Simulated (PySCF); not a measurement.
**InCl (SMILES [Cl][In]) at 3 levels**

We compute a comparison of 3 runs (r2SCAN/def2-TZVPPD, wB97X/def2-TZVPPD, SCS-MP2/def2-TZVPPD) of InCl. 

The results are computed with PySCF 2.14.0.

3 further runs of the same task are left out: 1 that didn't finish, 2 set aside as unsound or not needed.

**1. The system as given**

InCl has 2 atoms, charge 0, and is taken as a singlet. SMILES: `[Cl][In]`. Geometry: relaxed at PBE0-D4/def2-TZVP.

Bond lengths: Cl1–In2 2.414 Å.

**2. A single-point energy at r2SCAN/def2-TZVPPD (core potential) (run 1)**

run.py reads:

```python
from pyscf import gto, dft

mol = gto.Mole()
mol.atom = '''
Cl     0.000000     0.000000    -0.026324
In     0.000000     0.000000     4.534568
'''
mol.verbose = 3
mol.spin = 0
mol.max_memory = 1860
mol.basis = 'def2-tzvppd'
mol.unit = 'bohr'
mol.ecp = {'In': 'def2-svp'}
mol.build()

mf = dft.RKS(mol, xc='r2scan')
mf.conv_tol = 1e-10
mf.grids.level = 5
mf.kernel()
if not mf.converged:
    mf = mf.newton().run(mf.mo_coeff, mf.mo_occ)

energy = mf.e_tot
print('E(%s) = %.9f' % ('R2SCAN', energy))
```

On the command line:

```console
$ OMP_NUM_THREADS=1 python run.py
```

Log:

```text
converged SCF energy = -650.470862624393
E(R2SCAN) = -650.470862624
```

Wall time 16 s (1 thread of Arm Neoverse V2, shared host); peak memory 0.59 GiB.

**3. A single-point energy at wB97X/def2-TZVPPD (core potential) (run 2)**

start.xyz reads:

```xyz
2
ClIn
Cl     0.000000     0.000000    -0.013930
In     0.000000     0.000000     2.399590
```

calc.py reads:

```python
from pyscf import gto, dft

molecule = gto.Mole()
molecule.atom = 'start.xyz'
molecule.max_memory = 1860
molecule.charge = 0
molecule.verbose = 4
molecule.ecp = {'In': 'def2-svp'}
molecule.basis = 'def2-tzvppd'
molecule.build()

mf = dft.RKS(molecule, xc='wb97x')
mf.grids.level = 5
mf.conv_tol = 1e-10
mf.kernel()
if not mf.converged:
    mf = mf.newton().run(mf.mo_coeff, mf.mo_occ)

e_tot = mf.e_tot
print('Final energy', e_tot)
```

On the command line:

```console
$ OMP_NUM_THREADS=1 python calc.py
```

Log:

```text
PySCF version 2.14.0

[INPUT] num. atoms = 2
[INPUT] num. electrons = 38
[INPUT] charge = 0
[INPUT] spin (= nelec alpha-beta = 2S) = 0
[INPUT] symmetry False subgroup None
[INPUT] Mole.unit = angstrom
[INPUT] Symbol           X                Y                Z      unit          X                Y                Z       unit  Magmom
[INPUT]  1 Cl     0.000000000000   0.000000000000  -0.013930000000 AA    0.000000000000   0.000000000000  -0.026323884915 Bohr   0.0
[INPUT]  2 In     0.000000000000   0.000000000000   2.399590000000 AA    0.000000000000   0.000000000000   4.534567911245 Bohr   0.0

nuclear repulsion = 78.274165657811
number of shells = 35
number of NR pGTOs = 169
number of NR cGTOs = 107
basis = def2-tzvppd
ecp = {'In': 'def2-svp'}

******** <class 'pyscf.dft.rks.RKS'> ********
method = RKS
initial guess = minao
damping factor = 0
level_shift factor = 0
DIIS = <class 'pyscf.scf.diis.CDIIS'>
diis_start_cycle = 1
diis_space = 8
diis_damp = 0
SCF conv_tol = 1e-10
SCF conv_tol_grad = None
SCF max_cycles = 50
direct_scf = True
direct_scf_tol = 1e-13
XC library pyscf.dft.libxc version 7.0.0
    S. Lehtola, C. Steigemann, M. J.T. Oliveira, and M. A.L. Marques.,  SoftwareX 7, 1–5 (2018)
XC functionals = wb97x
radial grids:
    Treutler-Ahlrichs [JCP 102, 346 (1995); DOI:10.1063/1.469408] (M4) radial grids

becke partition: Becke, JCP 88, 2547 (1988); DOI:10.1063/1.454033
pruning grids: <function nwchem_prune>
grids dens level: 5
symmetrized grids: False
atomic radii adjust function: <function treutler_atomic_radii_adjust>
small_rho_cutoff = 0
Set gradient conv threshold to 1e-05
Initial guess from minao.
tot grids = 90376
init E= -617.559826079474
  HOMO = -0.676487490246538  LUMO = -0.408591092641886  gap/eV = 7.28983
cycle= 1 E= -650.009326239826  delta_E= -32.4  |g|= 1.62  |ddm|= 44.3
  HOMO = -0.238517119995009  LUMO = 0.0515814162801264  gap/eV = 7.89398
cycle= 2 E= -650.209036766941  delta_E= -0.2  |g|= 1.41  |ddm|= 6.23
  HOMO = -0.327377485816831  LUMO = 0.00511297384798038  gap/eV = 9.04753
cycle= 3 E= -650.464425266295  delta_E= -0.255  |g|= 0.047  |ddm|= 1.83
  HOMO = -0.346676635990815  LUMO = -0.00432667883190756  gap/eV = 9.31582
cycle= 4 E= -650.465006515527  delta_E= -0.000581  |g|= 0.0266  |ddm|= 0.174
  HOMO = -0.346032555245436  LUMO = -0.00617167044951037  gap/eV = 9.24809
cycle= 5 E= -650.46514732691  delta_E= -0.000141  |g|= 0.00464  |ddm|= 0.0306
  HOMO = -0.347152011669074  LUMO = -0.007143957623036  gap/eV = 9.25209
cycle= 6 E= -650.465160004991  delta_E= -1.27e-05  |g|= 0.00131  |ddm|= 0.0231
  HOMO = -0.347373424179641  LUMO = -0.00738600511009271  gap/eV = 9.25153
cycle= 7 E= -650.465161102879  delta_E= -1.1e-06  |g|= 0.000404  |ddm|= 0.00649
  HOMO = -0.347397184911849  LUMO = -0.00740728065501329  gap/eV = 9.25160
cycle= 8 E= -650.465161212115  delta_E= -1.09e-07  |g|= 0.000145  |ddm|= 0.00183
  HOMO = -0.347380661966329  LUMO = -0.00740609999624702  gap/eV = 9.25118
cycle= 9 E= -650.465161224115  delta_E= -1.2e-08  |g|= 4.79e-05  |ddm|= 0.000504
  HOMO = -0.347378232729626  LUMO = -0.00740788919096282  gap/eV = 9.25106
cycle= 10 E= -650.465161225966  delta_E= -1.85e-09  |g|= 9.66e-06  |ddm|= 0.000205
  HOMO = -0.347378464430379  LUMO = -0.00740772301542271  gap/eV = 9.25108
cycle= 11 E= -650.46516122607  delta_E= -1.03e-10  |g|= 3.04e-06  |ddm|= 2.76e-05
  HOMO = -0.347377952277315  LUMO = -0.007407537923676  gap/eV = 9.25107
cycle= 12 E= -650.465161226081  delta_E= -1.18e-11  |g|= 7.55e-07  |ddm|= 1.08e-05
  HOMO = -0.347378032563771  LUMO = -0.00740755259086854  gap/eV = 9.25107
Extra cycle  E= -650.465161226072  delta_E= 8.87e-12  |g|= 4.44e-07  |ddm|= 2.64e-06
converged SCF energy = -650.465161226072
Final energy -650.4651612260725
```

It took 18 s on 1 thread of Arm Neoverse V2, shared host; peak memory 0.53 GiB.

**4. A single-point energy at SCS-MP2/def2-TZVPPD (core potential) (run 3)**

calc.py reads:

```python
from pyscf import gto, scf, mp

mol = gto.M(
    atom='Cl 0.000000 -0.000000 -0.013930; In -0.000000 0.000000 2.399590',
    basis='def2-tzvppd',
    max_memory=1860,
    ecp={'In': 'def2-svp'},
    verbose=3,
)

mf = scf.RHF(mol)
mf.conv_tol = 1e-10
mf.kernel()
if not mf.converged:
    mf = mf.newton().run(mf.mo_coeff, mf.mo_occ)

pt = mp.MP2(mf, frozen=9).run()
e_tot = mf.e_tot + 1.2 * pt.e_corr_os + pt.e_corr_ss / 3
print(f'total energy: {e_tot:.8f} hartree')
```

On the command line:

```console
$ OMP_NUM_THREADS=1 python calc.py
```

Log:

```text
converged SCF energy = -648.812572347297
E(RMP2) = -649.269019164759  E_corr = -0.456446817462785
E(SCS-RMP2) = -649.238184573386  E_corr = -0.425612226088963
total energy: -649.23818457 hartree
```

It took 2.7 s on 1 thread of Arm Neoverse V2, shared host; peak memory 0.28 GiB.

**5. The series**

```csv
run,level,integration grid,frozen core orbitals,energy (Eh),dipole moment (D) of the reference,HOMO energy (eV),LUMO energy (eV),wall time
1,r2SCAN/def2-TZVPPD (core potential),5,–,-650.470863,3.40,-6.62,-2.29,16 s
2,wB97X/def2-TZVPPD (core potential),5,–,-650.465161,3.64,-9.45,-0.20,18 s
3,SCS-MP2/def2-TZVPPD (core potential),–,9,-649.238185,3.52,-9.23,0.38,2.7 s
```

**6. Results**

| quantity | value |
| --- | --- |
| run 3: total energy | -649.23818 Eh |
| run 3: dipole moment (Hartree–Fock density) | 3.52 D |
| run 3: HOMO energy (Hartree–Fock orbitals) | -9.23 eV |
| run 3: LUMO energy (Hartree–Fock orbitals) | 0.38 eV |
| run 3: HOMO–LUMO gap (Hartree–Fock orbitals) | 9.61 eV |
| run 3: correlation energy (9 core orbitals frozen) | -425.6 mEh |

**Reading.** Totals of different functionals can't be ranked against each other. All runs together took 37 s, the longest 18 s.
